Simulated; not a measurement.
# Ir2Ru3: properties of a relaxed candidate, part 3 of 3

Aim: for this structure of Ir2Ru3, compute bands, density of states and charges, tighten the relaxation and compute its phonons.

DFT PBE, scalar-relativistic, plane waves, PAW. Earlier steps stand in the parts before.

### 5 Zone-centre modes

input.yaml

```yaml
crystal:
  lattice:
    - [1.3552945674, 0.7824796833, 11.0863550936]
    - [-1.3552945674, 0.7824796833, 11.0863550936]
    - [0.0, -1.5649593666, 11.0863550936]
  atoms:
    - { symbol: Ru, position: [0.198953859, 0.198953859, 0.198953859] }
    - { symbol: Ru, position: [0.801046141, 0.801046141, 0.801046141] }
    - { symbol: Ru, position: [0.0, 0.0, 0.0] }
    - { symbol: Ir, position: [0.3998993011, 0.3998993011, 0.3998993011] }
    - { symbol: Ir, position: [0.6001006989, 0.6001006989, 0.6001006989] }
basis:
  ecutwfc: 420
kpoints:
  mp_grid: { grid: [18, 18, 18] }
hamiltonian:
  xc: pbe
scf:
  occupations: { method: fermi_dirac, width: 0.15 }
output:
  eigenvalues: true
phonons:
  method: dfpt
  eigenvectors: true
```

Run with:

```bash
> dft run input.yaml --threads 4 --pin off --max-ram 8192MiB --backend cpu --events-out ev --progress --plain --runs-dir out
```

The program printed:

```text
Warning: RAYON_NUM_THREADS=4 ignored (pool sized by the plan → 4); use --threads N
band count auto-derived: 51 (N_el = 82.0; filled up to band 41; 50 by the electrons, moments and atoms)
Engine: dft, x86_64-unknown-linux-gnu
Pseudopotentials: kind: paw
Pseudopotential: Ru, paw, valence charge 16, recommended cutoff 420 eV (normal), Ru.paw
Pseudopotential: Ir, paw, valence charge 17, recommended cutoff 420 eV (normal), Ir.paw
Functional definition: PBE
  parameter kappa = 0.804
  parameter beta = 0.06672455060314922
  exchange = pbe_x(kappa = kappa, mu = beta*pi^2/3)
  correlation = pbe_c(beta = beta)
Crystal: 5 atoms, lattice volume = 70.542 Å³
Basis set: ecut = 420 eV, 1387 PW (Γ), exchange–correlation on 150×150×150 points (8 copies of the dense FFT grid, shifted against one another)
Bands: 51, of which v1, the nominal top of the filled ones, is band 41 counted from 1 (40 counted from 0)
Symmetry: 12 space group operations
k-points: 1550 of 5832 (irreducible under 2 space group operations, time reversal used)
Non-local potential: Ru, projectors of the file, l = 0: 3, l = 1: 2, l = 2: 2, l = 3: 1
Non-local potential: Ir, projectors of the file, l = 0: 3, l = 1: 2, l = 2: 2, l = 3: 1
PAW form: soft (Blöchl's): semilocal exchange-correlation on the pseudo side does not see the compensation charge
PAW one-centre angular grid: Ru, 590 points (default); XC on 64 Gauss nodes
PAW one-centre angular grid: Ir, 590 points (default); XC on 64 Gauss nodes
Initial density: superposition of atomic densities (neutral atoms: chi_scale 0, normalization atom), corrected by the library's trained network
Initial wavefunctions: pseudopotential atomic-orbital guess
Functional: x = pbe(κ = 0.804, μ = 0.2195149727645171), c = pbe(β = 0.06672455060314922)
SCF iter   1: F=—  HF=-41506.816156 eV  |F-HF|=—  |Δ(HF+E_count)|=         —  Δρ=5.15e-3  dr2=1.01e-2  ethr=1.77e-3  ⟨swp⟩=5.8  Hψ=252038  notcnv=0  defer=71
preconditioner: auto → Kerker (q_TF=auto, 2.798 Å⁻¹)  [metal: Δε(μ)=0.000 eV  Ē_g=6.540 eV  σ=0.150 eV  W_gap=0.00  n_scr=26 (ndim 8)  ℏωp=28.7 eV  f_vac=0.000  D(μ)=5.00/eV (n_scr^D=60)]
SCF iter   2: F=—  HF=-41506.821551 eV  |F-HF|=—  |Δ(HF+E_count)|=   5.39e-3  Δρ=2.88e-3  dr2=3.55e-3  ethr=1.23e-5  ⟨swp⟩=2.0  Hψ=145026  notcnv=0  defer=71
SCF iter   3: F=—  HF=-41506.822767 eV  |F-HF|=—  |Δ(HF+E_count)|=   1.22e-3  Δρ=2.24e-4  dr2=6.70e-5  ethr=4.33e-6  ⟨swp⟩=1.0  Hψ=78748  notcnv=0  defer=71
SCF iter   4: F=—  HF=-41506.822758 eV  |F-HF|=—  |Δ(HF+E_count)|=   9.68e-6  Δρ=1.06e-4  dr2=2.33e-5  ethr=8.17e-8  ⟨swp⟩=2.0  Hψ=127759  notcnv=0  defer=71
SCF iter   5: F=—  HF=-41506.822759 eV  |F-HF|=—  |Δ(HF+E_count)|=   1.18e-6  Δρ=2.54e-5  dr2=8.97e-7  ethr=2.84e-8  ⟨swp⟩=1.0  Hψ=78726  notcnv=0  defer=71
SCF iter   6: F=—  HF=-41506.822726 eV  |F-HF|=—  |Δ(HF+E_count)|=   3.30e-5  Δρ=6.31e-6  dr2=8.92e-8  ethr=1.09e-9  ⟨swp⟩=2.2  Hψ=130596  notcnv=0  defer=71
SCF iter   7: F=—  HF=-41506.822726 eV  |F-HF|=—  |Δ(HF+E_count)|=   1.35e-9  Δρ=1.32e-6  dr2=1.81e-9  ethr=1.09e-10  ⟨swp⟩=1.1  Hψ=79314  notcnv=0  defer=71
SCF iter   8: F=—  HF=-41506.822726 eV  |F-HF|=—  |Δ(HF+E_count)|=  1.38e-10  Δρ=2.87e-7  dr2=2.49e-10  ethr=2.21e-12  ⟨swp⟩=2.1  Hψ=118462  notcnv=0  defer=71
SCF iter   9: F=-41506.822726 eV  HF=-41506.822726 eV  |F-HF|=0.00e0  |Δ(HF+E_count)|=  7.28e-12  Δρ=8.76e-8  dr2=4.29e-12  ethr=1.00e-12  ⟨swp⟩=4.8  Hψ=341578  notcnv=0
SCF 1 converged in 9 iterations: F = -41506.822726 eV  dr2 = 4.29e-12
DFPT response loops at Γ: preconditioner auto → Kerker (q_TF=auto, 2.798 Å⁻¹) (partly filled bands, converged f_vac=0.000); β = 1.00, the filter's whole step (`scf.mixing.beta` (0.50) is not read by the response loops under this deck's `scf.mixing.preconditioner`; to damp them name `kerker` or `kerker_dos`, under which they read `scf.mixing.beta`, and type it under 1.00, their step now; both keys bind the ground state too); Broyden in place of MSR1
the response loops of the zone centre start from zero, take more passes and end by a threshold: the memory limit or budget leaves too little room for the subspace of the ground state's own states beside the solves, or none could be made (phonons.method)
```

Wall time 63 min (4 threads of Intel Xeon at 2.50GHz (Skylake/Cascade Lake), shared host).

It was stopped at the time limit.

### 6 Outcome

The summary covers parts 1 to 3.

| quantity | value |
| --- | --- |
| gap | none (metal) |
| states at the Fermi level | 5.03 per eV per cell |
| Bader charges | Ru +0.10 to +0.20, Ir -0.19 e |

What this shows: There is no gap at this level. Of the projected weight within 0.25 eV of the Fermi level, the largest part is Ru 4d (66 %) and Ir 5d (30 %). Bader charges go up to 0.2 e. Spin-orbit coupling is left out, which matters for the bands of Ir.
